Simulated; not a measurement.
# HPbO2: what a guessed cell relaxes into, part 3 of 3

Aim: relax a trial structure of HPbO2 and see where it ends.

DFT PBE, scalar-relativistic, plane waves, PAW.

### 4 Full relaxation

The end of the coarse run is made exact in the group found at a tolerance of 0.06 Å and reduced to its primitive cell.

Contents of input.yaml:

```yaml
crystal:
  lattice:
    - [3.1146130405, 0.0, 0.0]
    - [0.0, 3.1146130405, 0.0]
    - [0.0, 0.0, 6.1008069912]
  atoms:
    - { symbol: H, position: [0.5, 0.5, 0.5] }
    - { symbol: Pb, position: [0.0, 0.0, 0.0] }
    - { symbol: O, position: [0.0, 0.0, 0.3463086346] }
    - { symbol: O, position: [0.0, 0.0, 0.6536913654] }
basis:
  ecutwfc: 420
kpoints:
  mp_grid: { grid: [14, 14, 8] }
hamiltonian:
  xc: pbe
scf:
  occupations: { method: gaussian, width: 0.1 }
output:
  forces: true
  stress: true
  eigenvalues: true
relax:
  adjacent_minimum: "off"
  f_tol: 0.01
  max_steps: 80
  cell: { stress_tol: 0.05 }
```

Command:

```sh
$ dft run input.yaml --threads 1 --pin off --max-ram 2048MiB --backend cpu --events-out ev --progress --plain --runs-dir out
```

The program printed:

```text
Warning: RAYON_NUM_THREADS=1 ignored (pool sized by the plan → 1); use --threads N
[... 10 set-up lines as earlier in the session ...]
Crystal: 4 atoms, lattice volume = 59.183 Å³
Basis set: ecut = 420 eV, 1189 PW (Γ), exchange–correlation on 48×48×90 points (8 copies of the dense FFT grid, shifted against one another)
Bands: 18, of which v1, the nominal top of the filled ones, is band 14 counted from 1 (13 counted from 0)
[... 1 set-up line as earlier in the session ...]
Space group: P4/mmm (ITA 123), of the structure as read, at distance tolerance 3.9e-5 Å
k-points: 180 of 1568
[... 10 set-up lines as earlier in the session ...]
SCF iter   1: F=—  HF=-13048.023623 eV  |F-HF|=—  |Δ(HF+E_count)|=         —  Δρ=2.14e-2  dr2=3.83e-1  ethr=1.77e-3  ⟨swp⟩=6.0  Hψ=16123  notcnv=0
preconditioner: auto → Kerker (q_TF=auto, 2.394 Å⁻¹)  [metal: Δε(μ)=0.003 eV  Ē_g=13.846 eV  σ=0.100 eV  W_gap=0.02  n_scr=16 (ndim 8)  ℏωp=25.1 eV  f_vac=0.005  D(μ)=1.45/eV (n_scr^D=8)]
SCF iter   2: F=—  HF=-13047.987453 eV  |F-HF|=—  |Δ(HF+E_count)|=   3.62e-2  Δρ=1.03e-2  dr2=9.93e-2  ethr=1.42e-3  ⟨swp⟩=1.7  Hψ=4832  notcnv=0
SCF iter   3: F=—  HF=-13047.975686 eV  |F-HF|=—  |Δ(HF+E_count)|=   1.18e-2  Δρ=1.38e-3  dr2=2.23e-3  ethr=3.68e-4  ⟨swp⟩=1.6  Hψ=3295  notcnv=0  defer=7
SCF iter   4: F=—  HF=-13047.975825 eV  |F-HF|=—  |Δ(HF+E_count)|=   1.39e-4  Δρ=6.75e-4  dr2=4.75e-4  ethr=8.26e-6  ⟨swp⟩=2.2  Hψ=4302  notcnv=0  defer=7
SCF iter   5: F=—  HF=-13047.975821 eV  |F-HF|=—  |Δ(HF+E_count)|=   3.87e-6  Δρ=1.77e-4  dr2=1.97e-5  ethr=1.76e-6  ⟨swp⟩=1.1  Hψ=3222  notcnv=0  defer=7
SCF iter   6: F=—  HF=-13047.975999 eV  |F-HF|=—  |Δ(HF+E_count)|=   1.78e-4  Δρ=4.72e-5  dr2=1.33e-6  ethr=7.30e-8  ⟨swp⟩=2.1  Hψ=4363  notcnv=0  defer=12
SCF iter   7: F=-13047.976000 eV  HF=-13047.976000 eV  |F-HF|=3.94e-8  |Δ(HF+E_count)|=   1.23e-6  Δρ=1.15e-5  dr2=7.51e-8  ethr=3.70e-10  ⟨swp⟩=6.1  Hψ=17420  notcnv=0
SCF 1 converged in 7 iterations: F = -13047.976000 eV  dr2 = 7.51e-8
relax step   1: F+E_penalty+E_count = -13047.97600042 eV  Δ(F+E_penalty+E_count) = +0.000e0 eV  max|allowed force component| = 2.466e-1 eV/Å  Δτ_max = 0.0000 Å  P = -0.268 GPa  Ω = 59.183 Å³  (7 SCF iters, dr2 threshold 1.00e-7 eV, accepted)
[... from here on, the SCF cycles and remarks between the steps are left out ...]
relax step   2: F+E_penalty+E_count = -13047.98343324 eV  Δ(F+E_penalty+E_count) = -7.433e-3 eV  max|allowed force component| = 2.873e-1 eV/Å  Δτ_max = 0.0061 Å  P = +0.167 GPa  Ω = 58.237 Å³  energy of the carried Pulay correction = +2.565e-3 eV  (6 SCF iters, dr2 threshold 4.00e-7 eV, accepted)
relax step   3: F+E_penalty+E_count = -13048.17324619 eV  Δ(F+E_penalty+E_count) = -1.898e-1 eV  max|allowed force component| = 1.579e0 eV/Å  Δτ_max = 0.1200 Å  P = +0.345 GPa  Ω = 54.554 Å³  energy of the carried Pulay correction = +1.295e-2 eV  (7 SCF iters, dr2 threshold 4.00e-7 eV, accepted)
relax step   4: F+E_penalty+E_count = -13047.95986120 eV  Δ(F+E_penalty+E_count) = +2.134e-1 eV  max|allowed force component| = 5.402e0 eV/Å  Δτ_max = 0.1948 Å  P = +15.790 GPa  Ω = 52.872 Å³  energy of the carried Pulay correction = +1.793e-2 eV  (8 SCF iters, dr2 threshold 4.00e-7 eV, rejected (line search))
relax step   5: F+E_penalty+E_count = -13048.37619860 eV  Δ(F+E_penalty+E_count) = -2.030e-1 eV  max|allowed force component| = 1.488e0 eV/Å  Δτ_max = 0.0469 Å  P = -0.846 GPa  Ω = 56.945 Å³  energy of the carried Pulay correction = +6.133e-3 eV  (13 SCF iters, accepted)
relax step   6: F+E_penalty+E_count = -13048.50160018 eV  Δ(F+E_penalty+E_count) = -1.254e-1 eV  max|allowed force component| = 1.129e0 eV/Å  Δτ_max = 0.0973 Å  P = +3.811 GPa  Ω = 58.798 Å³  energy of the carried Pulay correction = +1.038e-3 eV  (7 SCF iters, dr2 threshold 4.00e-7 eV, accepted)
relax step   7: F+E_penalty+E_count = -13048.55956933 eV  Δ(F+E_penalty+E_count) = -5.797e-2 eV  max|allowed force component| = 1.599e-2 eV/Å  Δτ_max = 0.0174 Å  P = +0.206 GPa  Ω = 62.412 Å³  energy of the carried Pulay correction = -8.454e-3 eV  (7 SCF iters, dr2 threshold 4.00e-7 eV, accepted)
relax step   8: F+E_penalty+E_count = -13048.57171561 eV  Δ(F+E_penalty+E_count) = -1.215e-2 eV  max|allowed force component| = 1.541e-1 eV/Å  Δτ_max = 0.0083 Å  P = +1.149 GPa  Ω = 64.510 Å³  energy of the carried Pulay correction = -1.371e-2 eV  (7 SCF iters, dr2 threshold 4.00e-7 eV, accepted)
relax step   9: F+E_penalty+E_count = -13048.57578562 eV  Δ(F+E_penalty+E_count) = -4.070e-3 eV  max|allowed force component| = 1.141e-1 eV/Å  Δτ_max = 0.0068 Å  P = +0.379 GPa  Ω = 66.126 Å³  energy of the carried Pulay correction = -1.764e-2 eV  (7 SCF iters, dr2 threshold 4.00e-7 eV, accepted)
relax step  10: F+E_penalty+E_count = -13048.57475875 eV  Δ(F+E_penalty+E_count) = +1.027e-3 eV  max|allowed force component| = 2.801e-2 eV/Å  Δτ_max = 0.0074 Å  P = -0.086 GPa  Ω = 67.199 Å³  energy of the carried Pulay correction = -2.019e-2 eV  (7 SCF iters, dr2 threshold 4.00e-7 eV, accepted)
relax step  11: F+E_penalty+E_count = -13048.57524518 eV  Δ(F+E_penalty+E_count) = -4.864e-4 eV  max|allowed force component| = 5.809e-4 eV/Å  Δτ_max = 0.0014 Å  P = +0.005 GPa  Ω = 67.028 Å³  energy of the carried Pulay correction = -1.979e-2 eV  (6 SCF iters, dr2 threshold 5.43e-8 eV, accepted)
relax step  12: F+E_penalty+E_count = -13048.64758250 eV  Δ(F+E_penalty+E_count) = -7.234e-2 eV  max|allowed force component| = 6.659e-3 eV/Å  Δτ_max = 0.0000 Å  P = +1.389 GPa  Ω = 67.028 Å³  stress off target by 1.96e0 GPa  SCF on the basis re-selected at this cell (its energy is not comparable with the rows above)  (9 SCF iters)
relax step  13: F+E_penalty+E_count = -13048.67604724 eV  Δ(F+E_penalty+E_count) = -2.846e-2 eV  max|allowed force component| = 2.595e-2 eV/Å  Δτ_max = 0.0045 Å  P = +0.976 GPa  Ω = 70.806 Å³  energy of the carried Pulay correction = -1.354e-2 eV  (7 SCF iters, dr2 threshold 4.00e-7 eV, accepted)
relax step  14: F+E_penalty+E_count = -13048.66953023 eV  Δ(F+E_penalty+E_count) = +6.517e-3 eV  max|allowed force component| = 9.892e-2 eV/Å  Δτ_max = 0.0031 Å  P = -0.095 GPa  Ω = 76.797 Å³  energy of the carried Pulay correction = -4.583e-2 eV  (8 SCF iters, dr2 threshold 4.00e-7 eV, accepted)
relax step  15: F+E_penalty+E_count = -13048.67344075 eV  Δ(F+E_penalty+E_count) = -3.911e-3 eV  max|allowed force component| = 1.755e-1 eV/Å  Δτ_max = 0.0045 Å  P = -0.200 GPa  Ω = 76.110 Å³  energy of the carried Pulay correction = -4.174e-2 eV  (6 SCF iters, dr2 threshold 4.00e-7 eV, rejected (line search))
relax step  16: F+E_penalty+E_count = -13048.67232756 eV  Δ(F+E_penalty+E_count) = -2.797e-3 eV  max|allowed force component| = 9.401e-3 eV/Å  Δτ_max = 0.0020 Å  P = -0.007 GPa  Ω = 76.384 Å³  energy of the carried Pulay correction = -4.346e-2 eV  (10 SCF iters, accepted)
relax step  17: F+E_penalty+E_count = -13048.67302510 eV  Δ(F+E_penalty+E_count) = -6.975e-4 eV  max|allowed force component| = 1.054e-3 eV/Å  Δτ_max = 0.0000 Å  P = -0.000 GPa  Ω = 76.273 Å³  energy of the carried Pulay correction = -4.279e-2 eV  (6 SCF iters, dr2 threshold 9.07e-9 eV, accepted)
relax step  18: F+E_penalty+E_count = -13048.73559427 eV  Δ(F+E_penalty+E_count) = -6.257e-2 eV  max|allowed force component| = 8.387e-3 eV/Å  Δτ_max = 0.0000 Å  P = +0.538 GPa  Ω = 76.273 Å³  stress off target by 8.87e-1 GPa  SCF on the basis re-selected at this cell (its energy is not comparable with the rows above)  (9 SCF iters)
relax step  19: F+E_penalty+E_count = -13048.74049485 eV  Δ(F+E_penalty+E_count) = -4.901e-3 eV  max|allowed force component| = 8.352e-3 eV/Å  Δτ_max = 0.0013 Å  P = +0.495 GPa  Ω = 78.609 Å³  energy of the carried Pulay correction = -6.958e-3 eV  (7 SCF iters, dr2 threshold 4.00e-7 eV, accepted)
relax step  20: F+E_penalty+E_count = -13048.73077268 eV  Δ(F+E_penalty+E_count) = +9.722e-3 eV  max|allowed force component| = 9.123e-3 eV/Å  Δτ_max = 0.0006 Å  P = +0.004 GPa  Ω = 83.178 Å³  energy of the carried Pulay correction = -2.452e-2 eV  (8 SCF iters, dr2 threshold 4.00e-7 eV, accepted)
relax step  21: F+E_penalty+E_count = -13048.73178589 eV  Δ(F+E_penalty+E_count) = -1.013e-3 eV  max|allowed force component| = 7.470e-3 eV/Å  Δτ_max = 0.0001 Å  P = -0.013 GPa  Ω = 82.967 Å³  energy of the carried Pulay correction = -2.353e-2 eV  (6 SCF iters, dr2 threshold 1.08e-8 eV, accepted)
relax step  22: F+E_penalty+E_count = -13048.76180692 eV  Δ(F+E_penalty+E_count) = -3.002e-2 eV  max|allowed force component| = 7.653e-3 eV/Å  Δτ_max = 0.0000 Å  P = +0.162 GPa  Ω = 82.967 Å³  stress off target by 3.31e-1 GPa  SCF on the basis re-selected at this cell (its energy is not comparable with the rows above)  (9 SCF iters)
relax step  23: F+E_penalty+E_count = -13048.75812423 eV  Δ(F+E_penalty+E_count) = +3.683e-3 eV  max|allowed force component| = 3.016e-2 eV/Å  Δτ_max = 0.0010 Å  P = -0.004 GPa  Ω = 85.742 Å³  energy of the carried Pulay correction = -7.587e-3 eV  (7 SCF iters, dr2 threshold 2.73e-7 eV, accepted)
relax step  24: F+E_penalty+E_count = -13048.75502275 eV  Δ(F+E_penalty+E_count) = +3.101e-3 eV  max|allowed force component| = 5.870e-3 eV/Å  Δτ_max = 0.0002 Å  P = +0.025 GPa  Ω = 86.823 Å³  energy of the carried Pulay correction = -1.106e-2 eV  (6 SCF iters, dr2 threshold 9.17e-8 eV, accepted)
relax step  25: F+E_penalty+E_count = -13048.75504716 eV  Δ(F+E_penalty+E_count) = -2.441e-5 eV  max|allowed force component| = 4.803e-4 eV/Å  Δτ_max = 0.0001 Å  P = -0.005 GPa  Ω = 86.825 Å³  energy of the carried Pulay correction = -1.104e-2 eV  (5 SCF iters, dr2 threshold 1.42e-8 eV, accepted)
relax step  26: F+E_penalty+E_count = -13048.76770316 eV  Δ(F+E_penalty+E_count) = -1.266e-2 eV  max|allowed force component| = 4.728e-5 eV/Å  Δτ_max = 0.0000 Å  P = +0.063 GPa  Ω = 86.825 Å³  stress off target by 1.30e-1 GPa  SCF on the basis re-selected at this cell (its energy is not comparable with the rows above)  (8 SCF iters)
relax step  27: F+E_penalty+E_count = -13048.76464150 eV  Δ(F+E_penalty+E_count) = +3.062e-3 eV  max|allowed force component| = 1.099e-2 eV/Å  Δτ_max = 0.0005 Å  P = +0.027 GPa  Ω = 88.377 Å³  energy of the carried Pulay correction = -3.881e-3 eV  (7 SCF iters, dr2 threshold 4.23e-8 eV, accepted)
relax step  28: F+E_penalty+E_count = -13048.76340492 eV  Δ(F+E_penalty+E_count) = +1.237e-3 eV  max|allowed force component| = 1.100e-1 eV/Å  Δτ_max = 0.0020 Å  P = -0.076 GPa  Ω = 88.788 Å³  energy of the carried Pulay correction = -4.975e-3 eV  (7 SCF iters, dr2 threshold 7.55e-9 eV, rejected (line search))
relax step  29: F+E_penalty+E_count = -13048.76412778 eV  Δ(F+E_penalty+E_count) = +5.137e-4 eV  max|allowed force component| = 3.206e-3 eV/Å  Δτ_max = 0.0002 Å  P = +0.012 GPa  Ω = 88.582 Å³  energy of the carried Pulay correction = -4.423e-3 eV  (9 SCF iters, accepted)
relax step  30: F+E_penalty+E_count = -13048.76883488 eV  Δ(F+E_penalty+E_count) = -4.707e-3 eV  max|allowed force component| = 2.855e-3 eV/Å  Δτ_max = 0.0000 Å  P = +0.035 GPa  Ω = 88.582 Å³  stress off target by 6.01e-2 GPa  SCF on the basis re-selected at this cell (its energy is not comparable with the rows above)  (8 SCF iters)
relax step  31: F+E_penalty+E_count = -13048.76686745 eV  Δ(F+E_penalty+E_count) = +1.967e-3 eV  max|allowed force component| = 8.269e-4 eV/Å  Δτ_max = 0.0004 Å  P = +0.006 GPa  Ω = 89.493 Å³  energy of the carried Pulay correction = -2.167e-3 eV  (8 SCF iters, dr2 threshold 9.04e-9 eV, accepted)
relax step  32: F+E_penalty+E_count = -13048.76910027 eV  Δ(F+E_penalty+E_count) = -2.233e-3 eV  max|allowed force component| = 6.998e-4 eV/Å  Δτ_max = 0.0000 Å  P = +0.016 GPa  Ω = 89.493 Å³  stress off target by 2.77e-2 GPa  SCF on the basis re-selected at this cell (its energy is not comparable with the rows above)  (7 SCF iters)
basis re-selected at this cell: Δ(F+E_penalty+E_count) = -2.233e-3 eV, ΔP = +0.011 GPa vs the last step (what re-selecting the basis moved, of the pressure what is left beyond the Pulay correction that the steps carried, after the strain that the cell walked since its last selection, with what the two solves' SCF thresholds leave and, on support functions, any second-order correction that the steps lacked; it is no measure of the basis error at this ecutwfc). This SCF's stress stands 2.77e-2 GPa from its target on what of the cell is left free (relax.cell.stress_tol is 5.00e-2 GPa) and its largest allowed force component is 7.00e-4 eV/Å (relax.f_tol is 1.00e-2 eV/Å): within both
SCF converged after 7 iterations
Free energy (F): -13048.769100 eV
Harris-Foulkes:  -13048.769100 eV  (|F-HF|=1.46e-11)
Internal energy: -13048.727834 eV  (E = F + TS)
E sigma→0 (E₀):  -13048.748467 eV
Entropy (-TS):   -0.041267 eV (-10.317 meV/atom)
Fermi energy:    2.289106 eV
--- Per-component energies (eV) ---
  E_band       = -237.967471
  E_kinetic    = 640.982934
  E_local      = -2615.485635  (includes V_loc(G=0)·N_el)
  E_nonlocal   = 448.611081
  E_hartree    = 1006.748092
  E_xc         = -370.896471
  E_vxc        = -323.492930  (∫ρ·V_xc dr)
  E_paw        = -10719.139772  (= ΣΔE_a)
  E_vpaw       = -402.083059  (= ΣTr[D̂ρ^β])
  E_aug_tail   = 0.003871  (compensation charges beyond the density's cutoff)
  E_ewald      = -1439.551933
  E_smearing   = -0.041267  (= −TS)
  E_closure    = 0.000000  (closes the sum)
  Σ components = -13048.769100   (vs F -13048.769100, Δ=0.00e0)
--- Forces (eV/Å), atoms counted from 1 ---
  atom   1  H      0.00000000    -0.00000000     0.00000000
  atom   2  Pb    -0.00000000     0.00000000     0.00000000
  atom   3  O      0.00000000     0.00000000    -0.00069983
  atom   4  O      0.00000000     0.00000000     0.00069983
  max |Σ_I F_I| component: 2.71e-31 eV/Å
--- Stress (GPa, compression-positive) ---
        0.027688       0.000000       0.000000
        0.000000       0.027688       0.000000
        0.000000       0.000000      -0.007064
  P = ⅓ Tr σ = 0.0161 GPa (0.161 kbar)
--- Band table (eV; the first three rows and the last of 180) ---
  k-point 0: bands = ["-21.7771", "-14.7474", "-14.6946", "-14.5984", "-14.5554", "-14.5554", "-12.4173", "-7.6662", "-3.1326", "-3.1326", "-2.2897", "1.7830", "2.3685", "2.3685", "4.4773", "5.9993", "5.9993", "9.2941"]
  k-point 1: bands = ["-21.7722", "-14.8265", "-14.6946", "-14.5984", "-14.5556", "-14.5556", "-12.3366", "-7.5287", "-3.1209", "-3.1209", "-2.6173", "1.7581", "2.3121", "2.3121", "4.8316", "6.0666", "6.0666", "8.8346"]
  k-point 2: bands = ["-21.7604", "-14.9978", "-14.6946", "-14.5984", "-14.5563", "-14.5563", "-12.1650", "-7.1205", "-3.4270", "-3.0921", "-3.0921", "1.7227", "2.1803", "2.1803", "5.6544", "6.2237", "6.2237", "8.3389"]
  k-point 179: bands = ["-21.7208", "-15.1805", "-14.6482", "-14.5797", "-14.5797", "-14.5677", "-11.8045", "-5.7732", "-3.7218", "-3.3011", "-3.3011", "1.0218", "1.0218", "2.2819", "3.6638", "3.6638", "6.9807", "9.3131"]
--- Relaxed structure (26 steps of the walk, 23 accepted, 6 SCFs on fresh bases) ---
  F+E_penalty+E_count = -13048.76910027 eV   max|allowed force component| = 6.998e-4 eV/Å   (the final SCF, on the basis selected at the relaxed cell)
  cell:  # Å, volume = 89.4927 Å³
    - [3.9243143187707363, -6.464903500559978e-33, 0.0]
    - [-7.157571732762833e-33, 3.9243143187707363, 0.0]
    - [0.0, 0.0, 5.81112495118155]
  atoms:
    - { symbol: H, position: [0.5, 0.5, 0.5] }
    - { symbol: Pb, position: [-4.508354464289132e-34, 5.869474303703429e-35, 5.600785132446476e-19] }
    - { symbol: O, position: [-7.552715837010643e-34, 4.7947917924438223e-35, 0.3889422414844146] }
    - { symbol: O, position: [-7.944017269029594e-34, 4.764410074390653e-35, 0.6110577585155853] }
```

Run time: 8 min. Hardware: 1 thread of Arm Neoverse V1, shared host; peak memory 0.53 GiB.

Step by step:

| step | E - E(step 1) (eV/cell) | largest force component (eV/Å) | pressure (GPa) | volume (Å³) |
| --- | --- | --- | --- | --- |
| 1 | 0.0000 | 0.2466 | -0.27 | 59.18 |
| 2 | -0.0074 | 0.2873 | 0.17 | 58.24 |
| 3 | -0.1972 | 1.5786 | 0.35 | 54.55 |
| 4 | 0.0161 | 5.4021 | 15.79 | 52.87 |
| 5 | -0.4002 | 1.4879 | -0.85 | 56.95 |
| 6 | -0.5256 | 1.1288 | 3.81 | 58.80 |
| 7 | -0.5836 | 0.0160 | 0.21 | 62.41 |
| 8 | -0.5957 | 0.1541 | 1.15 | 64.51 |
| 9 | -0.5998 | 0.1141 | 0.38 | 66.13 |
| 10 | -0.5988 | 0.0280 | -0.09 | 67.20 |
| 11 | -0.5992 | 0.0006 | 0.00 | 67.03 |
| 12 | -0.6716 | 0.0067 | 1.39 | 67.03 |
| 13 | -0.7000 | 0.0260 | 0.98 | 70.81 |
| 14 | -0.6935 | 0.0989 | -0.09 | 76.80 |
| 15 | -0.6974 | 0.1755 | -0.20 | 76.11 |
| 16 | -0.6963 | 0.0094 | -0.01 | 76.38 |
| 17 | -0.6970 | 0.0011 | 0.00 | 76.27 |
| 18 | -0.7596 | 0.0084 | 0.54 | 76.27 |
| 19 | -0.7645 | 0.0084 | 0.50 | 78.61 |
| 20 | -0.7548 | 0.0091 | 0.00 | 83.18 |
| 21 | -0.7558 | 0.0075 | -0.01 | 82.97 |
| 22 | -0.7858 | 0.0077 | 0.16 | 82.97 |
| 23 | -0.7821 | 0.0302 | 0.00 | 85.74 |
| 24 | -0.7790 | 0.0059 | 0.02 | 86.82 |
| 25 | -0.7790 | 0.0005 | 0.00 | 86.83 |
| 26 | -0.7917 | 0.0000 | 0.06 | 86.83 |
| 27 | -0.7886 | 0.0110 | 0.03 | 88.38 |
| 28 | -0.7874 | 0.1100 | -0.08 | 88.79 |
| 29 | -0.7881 | 0.0032 | 0.01 | 88.58 |
| 30 | -0.7928 | 0.0029 | 0.04 | 88.58 |
| 31 | -0.7909 | 0.0008 | 0.01 | 89.49 |
| 32 | -0.7931 | 0.0007 | 0.02 | 89.49 |

Step 1 is the start. Steps 12, 18, 22, 26, 30, 32 each repeat the geometry before them on a plane-wave basis chosen anew, so the energy can jump there without any move. Steps 4, 15, 28 were tried and not accepted. The walk judges its steps with a correction for the finite basis (Pulay term) that this column leaves out, so accepted steps can climb here and lower ones be refused.

|  | before | after | change |
| --- | --- | --- | --- |
| a (Å) | 3.115 | 3.924 | +26.0 % |
| b (Å) | 3.115 | 3.924 | +26.0 % |
| c (Å) | 6.101 | 5.811 | -4.7 % |
| volume (Å³/atom) | 14.80 | 22.37 | +51.2 % |
| shortest distance (Å) | 1.875 | 1.291 | -31.2 % |
| space group (0.01 Å) | P4/mmm | P4/mmm | same |

The end holds layers, chains or molecules that no bond joins, and this functional has no dispersion term, so the space between them comes out too large.

Forces and stress were held to the start's 16 operations: a distortion of lower symmetry was not tested.

### 5 Second relaxation, mesh chosen anew

Contents of input.yaml:

```yaml
crystal:
  lattice:
    - [3.9243143188, 0.0, 0.0]
    - [0.0, 3.9243143188, 0.0]
    - [0.0, 0.0, 5.8111249512]
  atoms:
    - { symbol: H, position: [0.5, 0.5, 0.5] }
    - { symbol: Pb, position: [0.0, 0.0, 0.0] }
    - { symbol: O, position: [0.0, 0.0, 0.3889422415] }
    - { symbol: O, position: [0.0, 0.0, 0.6110577585] }
basis:
  ecutwfc: 420
kpoints:
  mp_grid: { grid: [12, 12, 8] }
hamiltonian:
  xc: pbe
scf:
  occupations: { method: gaussian, width: 0.1 }
output:
  forces: true
  stress: true
  eigenvalues: true
relax:
  adjacent_minimum: "off"
  f_tol: 0.01
  max_steps: 80
  cell: { stress_tol: 0.05 }
```

Command:

```sh
$ dft run input.yaml --threads 1 --pin off --max-ram 2048MiB --backend cpu --events-out ev --progress --plain --runs-dir out
```

The program printed (excerpt; [...] marks lines left out):

```text
Warning: RAYON_NUM_THREADS=1 ignored (pool sized by the plan → 1); use --threads N
[...]
[... 5 set-up lines as earlier in the session ...]
[...]
Crystal: 4 atoms, lattice volume = 89.493 Å³
[...]
--- Relaxed structure (1 steps of the walk, 1 accepted, 1 SCFs on fresh bases) ---
  F+E_penalty+E_count = -13048.76907397 eV   max|allowed force component| = 1.035e-3 eV/Å   (the final SCF, on the basis selected at the relaxed cell)
  cell:  # Å, volume = 89.4927 Å³
    - [3.9243143188, 0.0, 0.0]
    - [0.0, 3.9243143188, 0.0]
    - [0.0, 0.0, 5.8111249512]
  atoms:
    - { symbol: H, position: [0.5, 0.5, 0.49999999999999994] }
    - { symbol: Pb, position: [0.0, 0.0, 0.0] }
    - { symbol: O, position: [0.0, 0.0, 0.3889422415] }
    - { symbol: O, position: [0.0, 0.0, 0.6110577585] }
```

It took 33 s on 1 thread of Arm Neoverse V1, shared host; peak memory 0.47 GiB.

The steps of the relaxation:

| step | E - E(step 1) (eV/cell) | largest force component (eV/Å) | pressure (GPa) | volume (Å³) |
| --- | --- | --- | --- | --- |
| 1 | 0.0000 | 0.0011 | 0.02 | 89.49 |
| 2 | 0.0000 | 0.0010 | 0.02 | 89.49 |

Step 1 is the start. Step 2 repeats the geometry before it on a plane-wave basis chosen anew for that cell, so its energy need not be comparable with the rows above.

|  | before | after | change |
| --- | --- | --- | --- |
| a (Å) | 3.924 | 3.924 | 0.0 % |
| b (Å) | 3.924 | 3.924 | 0.0 % |
| c (Å) | 5.811 | 5.811 | 0.0 % |
| volume (Å³/atom) | 22.37 | 22.37 | 0.0 % |
| shortest distance (Å) | 1.291 | 1.291 | 0.0 % |
| space group (0.01 Å) | P4/mmm | P4/mmm | same |

Forces and stress were held to the start's 16 operations: a distortion of lower symmetry was not tested.

### 6 Outcome

The summary covers parts 1 to 3. Changes of volume or cell count from the first structure of part 1.

| quantity | value |
| --- | --- |
| symmetry at the end (tolerance 0.05 Å) | space group P4/mmm (No. 123) |
| conventional cell | a = 3.924 Å, b = 3.924 Å, c = 5.811 Å, α = 90.00°, β = 90.00°, γ = 90.00° |
| volume | 22.37 Å³/atom |
| energy over the elements (uncorrected; H, N, O, F and Cl as molecules) | +0.87 eV/atom |
| gap on the mesh | none (metal) |

The space group P4/mmm (No. 123) is kept, and the volume per atom grows by 31.5 % from the first guess. The formation energy is positive, so the separate elements lie lower. No finished test with a distortion of lower symmetry is shown, so the end may be a saddle point. Spin-orbit coupling is left out for Pb. Spin polarisation is off in the runs that give these values; a magnetic solution could lie lower.
